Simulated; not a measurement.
Crystal: CdO2.

```
Cd O
1.0
     2.71467   -5.95232    0.00000
     2.71467    5.95232    0.00000
    -2.44315    0.00000    2.71491
Cd O
2 4
Direct
  0.11661 0.82320 0.93899
  0.82320 0.11661 0.93899
  0.22258 0.69969 0.42349
  0.69969 0.22258 0.42349
  0.66833 0.66833 0.82474
  0.04660 0.04660 0.63029
```

The cell comes from a database or a generator and needn't be the stable form of this composition.

| Property | Result |
| --- | --- |
| Program | unnamed code |
| Task | relaxation of cell and atoms |
| Functional | PBEsol |
| Potentials or basis | built-in PAW |
| Cutoff | 420 eV (not typed: the program's choice for these potentials) |
| k mesh | 7 × 7 × 10 |
| Occupations | fermi-dirac, width 0.05 eV |
| Spin | no spin polarisation |

At the start: volume 14.62 Å³/atom.

How do energy, volume and symmetry change on relaxing?

It ends after 17 steps and the volume is 14.80 Å³/atom (+1.2 %); space group C2/m (No. 12, to 0.05 Å).

Step by step:
```csv
step,energy change (eV),largest force (eV/Å),volume (Å³)
1,0.0000,1.9230,87.74
2,-1.1007,3.7806,81.52
3,-2.0186,3.7988,82.50
4,-2.7169,0.9956,83.33
5,-2.8324,2.6363,85.91
6,-3.1702,1.1212,89.82
7,-3.1891,0.5489,89.12
8,-3.3198,0.0969,88.82
9,-3.3290,0.0154,88.34
10,-3.3283,0.0061,88.60
11,-3.3281,0.0044,88.65
12,-3.3451,0.0128,88.65
13,-3.3470,0.0075,88.71
14,-3.3466,0.0059,88.83
15,-3.3473,0.0061,88.83
16,-3.3475,0.0062,88.79
17,-3.3473,0.0063,88.79
```

Final structure:
```cif
data_structure
_symmetry_space_group_name_H-M 'P 1'
_symmetry_Int_Tables_number 1
_cell_length_a 6.1891
_cell_length_b 6.1891
_cell_length_c 3.7865
_cell_angle_alpha 107.549
_cell_angle_beta 107.549
_cell_angle_gamma 125.531
_cell_volume 88.79
loop_
_atom_site_label
_atom_site_type_symbol
_atom_site_fract_x
_atom_site_fract_y
_atom_site_fract_z
_atom_site_occupancy
Cd1 Cd 0.10640 0.75263 0.86336 1
Cd2 Cd 0.75263 0.10640 0.86336 1
O1 O 0.21273 0.64632 0.36334 1
O2 O 0.64632 0.21273 0.36334 1
O3 O 0.85128 0.85128 0.13813 1
O4 O 0.00763 0.00763 0.58847 1
```

Caveat: the plane-wave basis is chosen anew once the cell has moved, so the energies of steps on either side of that aren't comparable; the pressure holds a Pulay correction of +0.6 GPa for the finite cutoff; the PAW data sets come from PBE, with cores solved anew for the run's functional, which leaves a small shift of forces and pressure.

Timing: a run of the PBEsol cell relaxation behind this (6 atoms in its input) took 8.7 min of wall time on one thread of Intel Xeon at 2.3 GHz, with a peak memory of 0.7 GiB. Launch command: `dft run input.yaml --threads 1 --pin off --max-ram 3584MiB --backend cpu --events-out ev --progress --plain --runs-dir out`. The host was shared, so the time is rough. The program was a development build.
